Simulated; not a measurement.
# NbRh: bonding charge in real space

For NbRh at its listed geometry, this session asks how the density differs from that of free atoms, which states sit where, where a hole goes, how compression changes the bonding charge and how the density follows a moved atom.

Program: an electronic-structure code. Level of theory: DFT PBE, scalar-relativistic, plane waves, PAW. These are calculated values, not measurements.

## 1. The system as given

Symmetry: Pmma, No. 51, orthorhombic system. Conventional cell: a = 4.510 Å, b = 2.813 Å, c = 4.808 Å, α = 90.00°, β = 90.00°, γ = 90.00°. Nb (site symmetry mm2) has 8 Rh at 2.74 to 2.83 Å and 4 Nb at 2.81 to 2.85 Å as nearest neighbours. Around Rh (site symmetry mm2) lie 8 Nb at 2.74 to 2.83 Å and 4 Rh at 2.80 to 2.81 Å.

Coordinates:

```
CELL_PARAMETERS angstrom
4.51000 0.00000 0.00000
0.00000 2.81300 0.00000
0.00000 0.00000 4.80800
ATOMIC_POSITIONS crystal
Nb 0.25000 0.00000 0.18200
Nb 0.75000 0.00000 0.81800
Rh 0.25000 0.50000 0.67200
Rh 0.75000 0.50000 0.32800
```

The structure comes from the Crystallography Open Database.

## 2. Self-consistent density

The input, input.yaml:

```yaml
crystal:
  lattice:
    - [4.51, 0.0, 0.0]
    - [0.0, 2.813, 0.0]
    - [0.0, 0.0, 4.808]
  atoms:
    - { symbol: Nb, position: [0.25, 0.0, 0.182] }
    - { symbol: Nb, position: [0.75, 0.0, 0.818] }
    - { symbol: Rh, position: [0.25, 0.5, 0.672] }
    - { symbol: Rh, position: [0.75, 0.5, 0.328] }
basis:
  ecutwfc: 420
  fft_grid_basis: typed
kpoints:
  mp_grid: { grid: [8, 12, 8] }
hamiltonian:
  xc: pbe
  pseudopotentials: { kind: paw }
scf:
  occupations: { method: gaussian, width: 0.05 }
output:
  forces: true
  stress: true
  eigenvalues: true
  bader: true
  write_density: true
  volumetric_format: npy
  elf: true
```

Command:

```
$ dft run input.yaml --threads 1 --pin off --max-ram 2560MiB --backend cpu --events-out ev --progress --plain --runs-dir out
```

The program printed, shortened:

```text
Warning: RAYON_NUM_THREADS=1 ignored (pool sized by the plan → 1); use --threads N
[...]
Pseudopotentials: kind: paw
Pseudopotential: Nb, paw, valence charge 13, recommended cutoff 420 eV (normal), Nb.paw
Pseudopotential: Rh, paw, valence charge 17, recommended cutoff 420 eV (normal), Rh.paw
Functional definition: PBE
[...]
Crystal: 4 atoms, lattice volume = 60.997 Å³
Basis set: ecut = 420 eV, 1183 PW (Γ), exchange–correlation on 64×40×72 points (8 copies of the dense FFT grid, shifted against one another)
Bands: 36, of which v1, the nominal top of the filled ones, is band 30 counted from 1 (29 counted from 0)
Symmetry: 8 space group operations
Space group: Pmma (ITA 51), of the structure as read, at distance tolerance 3.9e-5 Å
k-points: 175 of 768
[...]
SCF iter   1: F=—  HF=-21911.779697 eV  |F-HF|=—  |Δ(HF+E_count)|=         —  Δρ=1.12e-2  dr2=1.05e-1  ethr=1.77e-3  ⟨swp⟩=5.3  Hψ=20666  notcnv=0
[...]
SCF iter   7: F=-21911.770441 eV  HF=-21911.770441 eV  |F-HF|=6.33e-9  |Δ(HF+E_count)|=   5.36e-9  Δρ=4.81e-6  dr2=1.04e-8  ethr=1.67e-10  ⟨swp⟩=3.1  Hψ=17551  notcnv=0
[...]
SCF converged after 7 iterations
Free energy (F): -21911.770441 eV
[...]
E sigma→0 (E₀):  -21911.766979 eV
Entropy (-TS):   -0.006925 eV (-1.731 meV/atom)
Fermi energy:    20.904229 eV
[...]
--- Forces (eV/Å), atoms counted from 1 ---
  atom   1  Nb     0.00000000     0.00000000     0.39283049
  atom   2  Nb     0.00000000    -0.00000000    -0.39283049
  atom   3  Rh     0.00000000     0.00000000     0.74863495
  atom   4  Rh     0.00000000    -0.00000000    -0.74863495
[...]
--- Stress (GPa, compression-positive) ---
        8.967351      -0.000000       0.000000
       -0.000000       7.385082      -0.000000
        0.000000      -0.000000      13.863557
  P = ⅓ Tr σ = 10.0720 GPa (100.720 kbar)
--- Band table (eV; the first three rows and the last of 175) ---
[...]
--- Bader charges: 4 sites ---
  site symbol  charge [e]  shift [e]
     0     Nb      0.9555     0.0003
     1     Nb      0.9555     0.0003
     2     Rh     -0.9555     0.0003
     3     Rh     -0.9555     0.0003
  estimated error of the sums over rays = 7.4e-4 e
```

Wall time 72 s (1 thread of Arm Neoverse N1, shared host); peak memory 0.51 GiB.

## 3. The fields of the base run

Density in a lattice plane of the grid's cell (edges 2.81 and 4.81 Å, at 0.250 of the third edge), which holds Nb and Rh.

Ten even steps from '0' (0.24 e/Å³) to '9' (14.54 e/Å³):
```
00000000000000
00000000000000
00000000000000
00000123210000
00002456542000
00012589852100
00013589853100
00002467642000
00001233321000
00000001000000
00000000000000
00000000000000
00000000000000
22100000000012
33210000000123
23320000000233
33320000000233
33210000000123
11100000000011
00000000000000
```
Columns run along the first of these edges and rows up along the second, over one cell in 14 and 20 even steps from the bottom left corner. Atoms in the plane (fractional): Nb at (0.00, 0.18), Rh at (0.50, 0.67).

ELF in the same plane.

Ten even steps from '0' (0.10) to '9' (0.78):
```
11112233322111
22222222222222
33222344432223
32224678764222
32136899986312
32147999997412
32147999997412
32236899986322
33234678764323
32223344433222
11122222222211
21112233322111
76421133311246
99863123213689
67985222225897
03897322237983
14897312137984
78985212125898
99752122212579
54311133311134
```
Columns run along the first of these edges and rows up along the second, over one cell in 14 and 20 even steps from the bottom left corner. Atoms in the plane (fractional): Nb at (0.00, 0.18), Rh at (0.50, 0.67).

Both are smooth fields of the valence electrons: close to the nuclei they are not physical.

The reference for the deformation density is the superposition of neutral spherical atoms (taken from a run stopped after its first cycle, not shown).

Deformation density: the crystal less neutral atoms. These are valence pseudo-densities (PAW): inside the atomic spheres they are not the true ones.

Deformation density in a lattice plane of the grid's cell (edges 2.81 and 4.81 Å, at 0.250 of the third edge), which holds Nb and Rh.

Values in 10⁻³ e/Å³, 12 rows by 8 columns:
```
  18.31   30.29   49.92   48.25   39.19   48.25   49.92   30.29
  57.25   49.68   25.83  -21.36  -71.72  -21.36   25.83   49.68
  52.64    8.99 -116.88  -14.70  -61.36  -14.70 -116.88    8.99
  50.89  -18.32 -258.46 -219.52 -148.32 -219.52 -258.46  -18.32
  53.54   22.05  -69.47  -15.79 -135.46  -15.79  -69.47   22.05
  43.88   45.29   46.51    6.72  -45.87    6.72   46.51   45.29
 -26.97   -6.23   38.12   60.63   61.34   60.63   38.12   -6.23
 -92.73 -120.52  -50.03   38.93   66.43   38.93  -50.03 -120.52
  60.03  -60.55 -103.55   13.85   57.53   13.85 -103.55  -60.55
   1.70   40.95  -62.17    2.59   43.89    2.59  -62.17   40.95
 -38.83  -93.03  -93.28   -3.83   32.41   -3.83  -93.28  -93.03
-113.59  -85.51  -19.45   31.68   46.78   31.68  -19.45  -85.51
```
Columns run along the first of these edges and rows up along the second, over one cell in 8 and 12 even steps from the bottom left corner. Atoms in the plane (fractional): Nb at (0.00, 0.18), Rh at (0.50, 0.67).

**What does the deformation density say about the bonding?**

Nb–Rh (2.74 Å): Δρ is +0.04 e/Å³ at the midpoint. Rh–Rh (2.80 Å): Δρ is +0.04 e/Å³ at the midpoint. Nb–Nb (2.81 Å): Δρ is +0.05 e/Å³ at the midpoint. The rearranged charge, half the integral of |Δρ|, is about 0.37 e an atom. Bader charges: Nb +0.95 and Rh −0.95 e.

## 4. Densities by energy window

The windows are set from the levels of the base run, in eV from its Fermi level.

Edit input.yaml of step 2 so:

```diff
@@ -20,9 +20,26 @@
   occupations: { method: gaussian, width: 0.05 }
+  n_extra_bands: 6
 output:
   forces: true
-  stress: true
+  stress: false
   eigenvalues: true
-  bader: true
-  write_density: true
+  bader: false
+  write_density: false
   volumetric_format: npy
-  elf: true
+  band_densities:
+    - { e_range: [-0.25, 0.25] }
+    - { e_range: [-1.2, 0.0] }
+    - { e_range: [0.0, 1.2] }
+    - { e_range: [-7.15, -4.75] }
+    - { e_range: [-4.75, -2.38] }
+  dos:
+    e_range: [-30, 8]
+    de: 0.02
+    method: { smearing: { sigma: 0.03, scheme: gaussian } }
+    projected: { site_lists: { Nb: [Nb], Rh: [Rh] } }
+checkpoint:
+  read: start.run
+  write: ck
+  compress: false
+  write_wavefunctions: false
+  write_every: 100000
```

Command:

```
$ dft run input.yaml --threads 1 --pin off --max-ram 2560MiB --backend cpu --events-out ev --progress --plain --runs-dir out
```

The program printed, shortened:

```text
Warning: RAYON_NUM_THREADS=1 ignored (pool sized by the plan → 1); use --threads N
scf.n_extra_bands = 6 over 30 filled bands (N_el = 60.0): the run solves 36 bands
[...]
[... 4 set-up lines as earlier in the session ...]
[...]
Crystal: 4 atoms, lattice volume = 60.997 Å³
Basis set: ecut = 420 eV, 1183 PW (Γ), exchange–correlation on 64×40×72 points (8 copies of the dense FFT grid, shifted against one another)
Bands: 36, of which v1, the nominal top of the filled ones, is band 30 counted from 1 (29 counted from 0)
[... 2 set-up lines as earlier in the session ...]
k-points: 175 of 768
[...]
SCF converged after 2 iterations
Free energy (F): -21911.770441 eV
[...]
E sigma→0 (E₀):  -21911.766978 eV
Entropy (-TS):   -0.006925 eV (-1.731 meV/atom)
Fermi energy:    20.904224 eV
[...]
--- Forces (eV/Å), atoms counted from 1 ---
  atom   1  Nb     0.00000000     0.00000000     0.39285240
  atom   2  Nb     0.00000000    -0.00000000    -0.39285240
  atom   3  Rh     0.00000000     0.00000000     0.74864316
  atom   4  Rh     0.00000000    -0.00000000    -0.74864316
[...]
--- Band table (eV; the first three rows and the last of 175) ---
[...]
--- Band densities, each state counted as filled ---
  window                                       electrons  max residual (eV)  cut levels
  e_range: [-0.25, 0.25]                        2.385417             4.7e-4           0
  e_range: [-1.2, 0]                            5.072917             3.7e-6           0
  e_range: [0, 1.2]                             3.739583             4.7e-4           0
  e_range: [-7.15, -4.75]                       3.156250             8.3e-7           0
  e_range: [-4.75, -2.38]                      13.416667             2.4e-6           0
```

Run time: 42 s. Hardware: 1 thread of Arm Neoverse N1, shared host; peak memory 0.51 GiB.

| window (eV from the Fermi level) | what it holds | electrons a cell | main Löwdin character |
| --- | --- | --- | --- |
| −7.2 to −4.8 eV | the lower third of the occupied valence band | 3.16 | Rh 4d (40 %), Nb 4d (25 %) and Nb 5s (15 %) |
| −4.8 to −2.4 eV | the middle third of the occupied valence band | 13.42 | Rh 4d (65 %) and Nb 4d (25 %) |
| −1.2 to 0.0 eV | the filled states just under the Fermi level | 5.07 | Nb 4d (55 %) and Rh 4d (35 %) |
| −0.25 to +0.25 eV | the states at the Fermi level | 2.38 | Nb 4d (65 %) and Rh 4d (25 %) |
| 0.0 to +1.2 eV | the empty states just over the Fermi level | 3.74 | Nb 4d (65 %) and Rh 4d (30 %) |

Density of the states at the Fermi level, scaled to one electron a cell, in a lattice plane of the grid's cell (edges 2.81 and 4.81 Å, at 0.250 of the third edge), which holds Nb and Rh.

Ten even steps from '0' (3.27 × 10⁻³ per Å³) to '9' (99.60 × 10⁻³ per Å³):
```
00000000000000
00000000000000
00000011100000
00000124210000
00012357532100
00025789875200
00126789876210
00012347432100
00001124211000
00000011100000
00000000000000
00000000000000
11110000000111
33221100011223
44332111112334
54443211123444
55543211123455
44432111112344
22221100011222
11100000000011
```
Columns run along the first of these edges and rows up along the second, over one cell in 14 and 20 even steps from the bottom left corner. Atoms in the plane (fractional): Nb at (0.00, 0.18), Rh at (0.50, 0.67).

Löwdin projections on the PAW files' atomic orbitals give Nb 4d (65 %) and Rh 4d (25 %). In space (atomic cells sized by Bader volumes) the density divides as Nb about 60 % and Rh about 40 %. 

## 5. Removing 0.25 electron a cell

A uniform background keeps the cell neutral, and the atoms stay fixed.

Edit input.yaml of step 2 so:

```diff
@@ -10,2 +10,3 @@
     - { symbol: Rh, position: [0.75, 0.5, 0.328] }
+total_charge: 0.25
 basis:
@@ -27,2 +28 @@
   volumetric_format: npy
-  elf: true
```

Command:

```
$ dft run input.yaml --threads 1 --pin off --max-ram 2560MiB --backend cpu --events-out ev --progress --plain --runs-dir out
```

The program printed:

```text
Warning: RAYON_NUM_THREADS=1 ignored (pool sized by the plan → 1); use --threads N
Engine: dft, aarch64-unknown-linux-gnu
[... 4 set-up lines as earlier in the session ...]
  parameter kappa = 0.804
  parameter beta = 0.06672455060314922
  exchange = pbe_x(kappa = kappa, mu = beta*pi^2/3)
  correlation = pbe_c(beta = beta)
Crystal: 4 atoms, lattice volume = 60.997 Å³
Basis set: ecut = 420 eV, 1183 PW (Γ), exchange–correlation on 64×40×72 points (8 copies of the dense FFT grid, shifted against one another)
Bands: 36, of which v1, the nominal top of the filled ones, is band 30 counted from 1 (29 counted from 0)
[... 2 set-up lines as earlier in the session ...]
k-points: 175 of 768
Non-local potential: Nb, projectors of the file, l = 0: 3, l = 1: 2, l = 2: 2, l = 3: 1
Non-local potential: Rh, projectors of the file, l = 0: 3, l = 1: 2, l = 2: 2, l = 3: 1
PAW form: soft (Blöchl's): semilocal exchange-correlation on the pseudo side does not see the compensation charge
PAW one-centre angular grid: Nb, 590 points (default); XC on 64 Gauss nodes
PAW one-centre angular grid: Rh, 590 points (default); XC on 64 Gauss nodes
Initial density: superposition of atomic densities (neutral atoms scaled as one to the charged cell's electrons: chi_scale 0, normalization atom), corrected by the library's trained network
Initial wavefunctions: pseudopotential atomic-orbital guess
Functional: x = pbe(κ = 0.804, μ = 0.2195149727645171), c = pbe(β = 0.06672455060314922)
SCF iter   1: F=—  HF=-21917.177987 eV  |F-HF|=—  |Δ(HF+E_count)|=         —  Δρ=4.05e-2  dr2=1.61e0  ethr=1.77e-3  ⟨swp⟩=5.3  Hψ=20486  notcnv=0
preconditioner: auto → Kerker (q_TF=auto, 2.719 Å⁻¹)  [metal: Δε(μ)=0.004 eV  Ē_g=4.753 eV  σ=0.050 eV  W_gap=0.05  n_scr=20 (ndim 8)  ℏωp=25.0 eV  f_vac=0.000  D(μ)=5.06/eV (n_scr^D=66)]
SCF iter   2: F=—  HF=-21917.008338 eV  |F-HF|=—  |Δ(HF+E_count)|=   1.70e-1  Δρ=1.28e-2  dr2=1.89e-1  ethr=1.77e-3  ⟨swp⟩=2.0  Hψ=8448  notcnv=0  defer=206
SCF iter   3: F=—  HF=-21916.991594 eV  |F-HF|=—  |Δ(HF+E_count)|=   1.67e-2  Δρ=3.09e-3  dr2=5.06e-3  ethr=3.16e-4  ⟨swp⟩=2.0  Hψ=8510  notcnv=0  defer=220
SCF iter   4: F=—  HF=-21916.991748 eV  |F-HF|=—  |Δ(HF+E_count)|=   1.54e-4  Δρ=4.68e-4  dr2=1.93e-4  ethr=8.47e-6  ⟨swp⟩=2.7  Hψ=11465  notcnv=0  defer=220
SCF iter   5: F=—  HF=-21916.991725 eV  |F-HF|=—  |Δ(HF+E_count)|=   2.30e-5  Δρ=1.78e-4  dr2=2.16e-5  ethr=3.23e-7  ⟨swp⟩=2.4  Hψ=10109  notcnv=0  defer=220
SCF iter   6: F=—  HF=-21916.991752 eV  |F-HF|=—  |Δ(HF+E_count)|=   2.62e-5  Δρ=2.85e-5  dr2=5.21e-7  ethr=3.61e-8  ⟨swp⟩=2.1  Hψ=8011  notcnv=0  defer=219
SCF iter   7: F=-21916.991752 eV  HF=-21916.991752 eV  |F-HF|=3.26e-8  |Δ(HF+E_count)|=   5.06e-8  Δρ=9.40e-6  dr2=5.35e-8  ethr=1.67e-10  ⟨swp⟩=7.4  Hψ=25697  notcnv=0
SCF 1 converged in 7 iterations: F = -21916.991752 eV  dr2 = 5.35e-8
SCF converged after 7 iterations
Free energy (F): -21916.991752 eV
Harris-Foulkes:  -21916.991752 eV  (|F-HF|=3.26e-8)
Internal energy: -21916.984138 eV  (E = F + TS)
E sigma→0 (E₀):  -21916.987945 eV
Entropy (-TS):   -0.007613 eV (-1.903 meV/atom)
Fermi energy:    20.867093 eV
--- Per-component energies (eV) ---
  E_band       = -289.917859
  E_kinetic    = 1936.916595
  E_local      = -4727.374866  (includes V_loc(G=0)·N_el)
  E_nonlocal   = 944.890105
  E_hartree    = 1647.802821
  E_xc         = -795.461537
  E_vxc        = -983.894079  (∫ρ·V_xc dr)
  E_paw        = -13319.354509  (= ΣΔE_a)
  E_vpaw       = -756.073346  (= ΣTr[D̂ρ^β])
  E_aug_tail   = 0.001773  (compensation charges beyond the density's cutoff)
  E_ewald      = -7604.404521
  E_smearing   = -0.007613  (= −TS)
  E_closure    = 0.000000  (closes the sum)
  E_deformation_potential = 7.174822  (in the stress; not in F)
  Σ components = -21916.991752   (vs F -21916.991752, Δ=0.00e0)
--- Forces (eV/Å), atoms counted from 1 ---
  atom   1  Nb     0.00000000     0.00000000     0.45580959
  atom   2  Nb     0.00000000    -0.00000000    -0.45580959
  atom   3  Rh     0.00000000     0.00000000     0.76785561
  atom   4  Rh     0.00000000    -0.00000000    -0.76785561
  max |Σ_I F_I| component: 0.00e0 eV/Å
--- Stress (GPa, compression-positive) ---
       11.153710      -0.000000       0.000000
       -0.000000      10.310229      -0.000000
        0.000000      -0.000000      16.289075
  P = ⅓ Tr σ = 12.5843 GPa (125.843 kbar)
--- Band table (eV; the first three rows and the last of 175) ---
  k-point 0: bands = ["-57.6152", "-57.5916", "-33.9532", "-33.8422", "-25.6009", "-25.5665", "-25.4850", "-25.4316", "-25.3945", "-25.3697", "-10.2995", "-10.1725", "-9.8541", "-9.7399", "-9.4424", "-9.3584", "13.8218", "15.6343", "15.6950", "16.0391", "16.2681", "18.4426", "18.5736", "18.6574", "19.2798", "19.2846", "19.3517", "19.6502", "20.2938", "20.7732", "20.8178", "21.1794", "22.4428", "23.9287", "24.2807", "24.5445"]
  k-point 1: bands = ["-57.6152", "-57.5916", "-33.9535", "-33.8426", "-25.6005", "-25.5650", "-25.4840", "-25.4321", "-25.3943", "-25.3698", "-10.2983", "-10.1725", "-9.8631", "-9.7415", "-9.4430", "-9.3586", "13.9667", "15.7246", "15.7693", "16.1394", "16.2852", "18.4730", "18.5009", "18.7410", "19.2458", "19.2904", "19.3479", "19.6108", "20.2353", "20.5748", "20.7119", "21.0941", "21.9249", "24.2568", "24.3622", "24.6482"]
  k-point 2: bands = ["-57.6151", "-57.5917", "-33.9542", "-33.8435", "-25.5995", "-25.5615", "-25.4813", "-25.4331", "-25.3940", "-25.3700", "-10.2955", "-10.1720", "-9.8855", "-9.7455", "-9.4445", "-9.3590", "14.3779", "15.8827", "16.0340", "16.3158", "16.4286", "18.2465", "18.5563", "18.9665", "19.0374", "19.2049", "19.5058", "19.5092", "20.0226", "20.1189", "20.5073", "20.8327", "21.3924", "23.9040", "23.9269", "24.2055"]
  k-point 174: bands = ["-57.5821", "-57.5821", "-33.7718", "-33.7718", "-25.6340", "-25.6340", "-25.5667", "-25.5667", "-25.4210", "-25.4210", "-10.4335", "-10.4335", "-10.1496", "-10.1496", "-9.6491", "-9.6491", "15.6721", "15.6721", "15.7655", "15.7655", "17.1063", "17.1063", "17.1325", "17.1325", "19.8759", "19.8759", "21.5100", "21.5100", "21.9259", "21.9259", "22.7708", "22.7708", "22.8989", "22.8989", "24.7458", "24.7458"]
--- Bader charges: 4 sites ---
  site symbol  charge [e]  shift [e]
     0     Nb      1.0224     0.0003
     1     Nb      1.0224     0.0003
     2     Rh     -0.8974     0.0003
     3     Rh     -0.8974     0.0003
  estimated error of the sums over rays = 7.0e-4 e
```

Wall time 64 s (1 thread of Arm Neoverse N1, shared host); peak memory 0.51 GiB.

Change of density for each electron removed.

Density after less before, for each carrier, in a lattice plane of the grid's cell (edges 2.81 and 4.81 Å, at 0.250 of the third edge), which holds Nb and Rh.

Values in 10⁻³ per Å³, 12 rows by 8 columns:
```
 -7.87  -8.87 -10.64 -13.03 -14.64 -13.03 -10.64  -8.87
 -9.38  -9.50  -8.56 -11.99 -22.53 -11.99  -8.56  -9.50
-11.49 -13.17 -19.74 -10.72 -39.67 -10.72 -19.74 -13.17
-13.43 -18.44 -42.77 -62.40 -45.24 -62.40 -42.77 -18.44
-13.66 -15.89 -20.26  -1.14 -32.88  -1.14 -20.26 -15.89
-12.61 -13.37 -13.08 -13.36 -16.54 -13.36 -13.08 -13.37
-11.10 -12.17 -12.41 -11.96 -11.59 -11.96 -12.41 -12.17
-10.56 -13.30 -14.43 -12.66 -12.12 -12.66 -14.43 -13.30
-16.74 -18.59 -23.32 -16.58 -14.40 -16.58 -23.32 -18.59
-27.17 -23.14 -29.85 -19.67 -16.17 -19.67 -29.85 -23.14
-13.45 -19.49 -22.85 -17.01 -15.29 -17.01 -22.85 -19.49
 -6.57  -9.95 -13.47 -14.11 -14.32 -14.11 -13.47  -9.95
```
Columns run along the first of these edges and rows up along the second, over one cell in 8 and 12 even steps from the bottom left corner. Atoms in the plane (fractional): Nb at (0.00, 0.18), Rh at (0.50, 0.67).

**Describe the change of density.**

- In space (atomic cells sized by Bader volumes, not orbital character) the change of density that the hole brings, screening included, divides as Nb about 50 % and Rh about 50 %; this need not match the band edge's orbital character.
- Outside the cores it is densest at the edge of the Nb core regions.
- There is almost no counter-flow of charge.

(Part 1 of 2 ends here.)
